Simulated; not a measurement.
# La2TiP3: from a guess to a relaxed structure, part 2 of 4

The task: take a trial cell of La2TiP3 to zero force and stress.

DFT PBE, scalar-relativistic, plane waves, PAW. The steps go on from the part before.

### 4 Spin check on a coarse mesh

input.yaml reads:

```yaml
crystal:
  lattice:
    - [6.5474676012, 0.0, 0.0]
    - [-3.2737338006, 5.6702732731, 0.0]
    - [0.0, 0.0, 4.3624558054]
  atoms:
    - { symbol: La, position: [0.6666666667, 0.3333333333, 0.0] }
    - { symbol: La, position: [0.3333333333, 0.6666666667, 0.0] }
    - { symbol: Ti, position: [0.0, 0.0, 0.0], spin: 1.0 }
    - { symbol: P, position: [0.5, 0.5, 0.5] }
    - { symbol: P, position: [0.5, 0.0, 0.5] }
    - { symbol: P, position: [0.0, 0.5, 0.5] }
basis:
  ecutwfc: 420
kpoints:
  mp_grid: { grid: [3, 3, 4] }
hamiltonian:
  xc: pbe
scf:
  occupations: { method: gaussian, width: 0.1 }
  lower_state_search: "off"
output:
  forces: true
  stress: true
  eigenvalues: true
  populations: true
magnetization:
  spin_polarized: true
```

Run with:

```console
dft run input.yaml --threads 1 --pin off --max-ram 2048MiB --backend cpu --events-out ev --progress --plain --runs-dir out
```

The log of the run, cut to the lines that bear on the results:

```text
[...]
SCF converged after 23 iterations
Magnetization: 2.3763 μB (25.6881 up, 23.3119 down)
Absolute magnetization: 2.8091 μB (∫|ρ↑−ρ↓|, with the PAW one-centre terms)
Spin contamination: 0.1536 ħ² per cell (⟨S²⟩ above its minimum at these occupations)
[...]
        0.000000       1.242396       0.000000
        0.000000       0.000000       0.058775
  P = ⅓ Tr σ = 0.8479 GPa (8.479 kbar)
--- Band table (eV; the first three rows and the last of 18) ---
[...]
--- Löwdin populations: 6 sites ---
  site symbol       q [e]    m [muB]
     0     La     11.0903     0.0911
     1     La     11.0903     0.0911
     2     Ti     11.2801     2.3839
     3      P      5.1116    -0.0750
     4      P      5.1116    -0.0750
     5      P      5.1116    -0.0750
  spilling = 0.004177 (of n_electrons = 49.000000)
```

It took 20 s on 1 thread of Arm Neoverse V1, shared host; peak memory 0.48 GiB.

Per atom:

```tsv
atom	moment in the atom's sphere (μB)	Löwdin electrons
La1	0.02	11.09
La2	0.02	11.09
Ti3	2.17	11.28
P4	-0.05	5.11
P5	-0.05	5.11
P6	-0.05	5.11
```

The Löwdin counts miss 0.20 of the 49 electrons, which the atomic orbitals do not span, so they are no charges.

The same cell is solved with trial moments on Ti. The largest site moment that stays is 2.17 μB and the cell's total 2.38 μB. The workflow keeps spin only above 0.25 μB on a site, so spin is kept from here on.

(Part 2 of 4 ends here.)
